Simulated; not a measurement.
# GePt2: a relaxation, part 3 of 3

The task: find the equilibrium cell of GePt2.

DFT PBEsol, scalar-relativistic, plane waves, PAW.

### 4 Changing settings: mixing.algorithm msr1, mixing.beta 0.05, mixing.ndim 4

The input, input.yaml:

```yaml
crystal:
  lattice:
    - [6.7607252734, 0.0, 0.0]
    - [-3.3803626367, 5.8549598348, 0.0]
    - [0.0, 0.0, 3.4586783963]
  atoms:
    - { symbol: Ge, position: [0.6666666667, 0.3333333333, 0.0] }
    - { symbol: Ge, position: [0.3333333333, 0.6666666667, 0.0] }
    - { symbol: Ge, position: [0.0, 0.0, 0.5] }
    - { symbol: Pt, position: [0.622937213, 0.0, 0.5] }
    - { symbol: Pt, position: [0.377062787, 0.377062787, 0.5] }
    - { symbol: Pt, position: [0.0, 0.622937213, 0.5] }
    - { symbol: Pt, position: [0.0, 0.2849128412, 0.0] }
    - { symbol: Pt, position: [0.7150871588, 0.7150871588, 0.0] }
    - { symbol: Pt, position: [0.2849128412, 0.0, 0.0] }
basis:
  ecutwfc: 420
kpoints:
  mp_grid: { grid: [6, 6, 10] }
hamiltonian:
  xc: pbesol
scf:
  occupations: { method: gaussian, width: 0.1 }
  mixing: { algorithm: msr1, beta: 0.05, ndim: 4 }
output:
  forces: true
  eigenvalues: true
  stress: true
```

Started as:

```sh
$ dft run input.yaml --threads 2 --pin off --max-ram 5120MiB --backend cpu --events-out ev --progress --plain --runs-dir out
```

Output, shortened:

```text
Warning: RAYON_NUM_THREADS=2 ignored (pool sized by the plan → 2); use --threads N
[...]
Pseudopotentials: kind: paw
Pseudopotential: Ge, paw, valence charge 14, recommended cutoff 420 eV (normal), Ge.paw
Pseudopotential: Pt, paw, valence charge 18, recommended cutoff 420 eV (normal), Pt.paw
Functional definition: PBEsol
[...]
Crystal: 9 atoms, lattice volume = 136.908 Å³
[...]
  atom   5  Pt    -0.00053351    -0.00092407     0.00000000
  atom   6  Pt    -0.00053351     0.00092407     0.00000000
  atom   7  Pt     0.00036140    -0.00062597     0.00000000
  atom   8  Pt     0.00036140     0.00062597     0.00000000
[...]
--- Stress (GPa, compression-positive) ---
        0.006071       0.000000       0.000000
        0.000000       0.006071       0.000000
        0.000000       0.000000      -0.001223
  P = ⅓ Tr σ = 0.0036 GPa (0.036 kbar)
--- Band table (eV; the first three rows and the last of 42) ---
[...]
```

Run time: 19 s. Hardware: 2 threads of AMD EPYC 7B13 (Zen 3), shared host; peak memory 0.71 GiB.

| run | ending | energy change | pressure (GPa) | gap (eV) | force (eV/Å) | cycles | time |
| --- | --- | --- | --- | --- | --- | --- | --- |
| step 3 | converged | 0 | 0.0 | 0.00 | 0.00 | - | 2.6 min |
| variant | converged | 0.0 meV/atom | 0.0 | 0.00 | 0.00 | 9 | 19 s |

With the changed mixing the energy agrees within 0.5 meV/atom.

### 5 Results

The summary covers parts 1 to 3. Changes of volume or cell count from the first structure of part 1.

| quantity | value |
| --- | --- |
| relaxed cell | a = 6.761 Å, b = 6.761 Å, c = 3.459 Å, α = 90.00°, β = 90.00°, γ = 120.00° |
| space group (0.01 Å) | P-62m (No. 189) |
| volume | 15.21 Å³/atom |
| formation energy (elements from runs with the same settings, not shown) | -0.38 eV/atom |
| gap on the mesh | none (metal) |
| step 4, run with mixing.algorithm msr1, mixing.beta 0.05, mixing.ndim 4 (against step 3) | 0.0 meV/atom |

**Reading.** The cell shrank by 1.8 % in volume on relaxing. The shape changed too: the edges of the input's cell moved by +0.2, +0.2, -2.3 %. Spin-orbit coupling is left out for Pt.
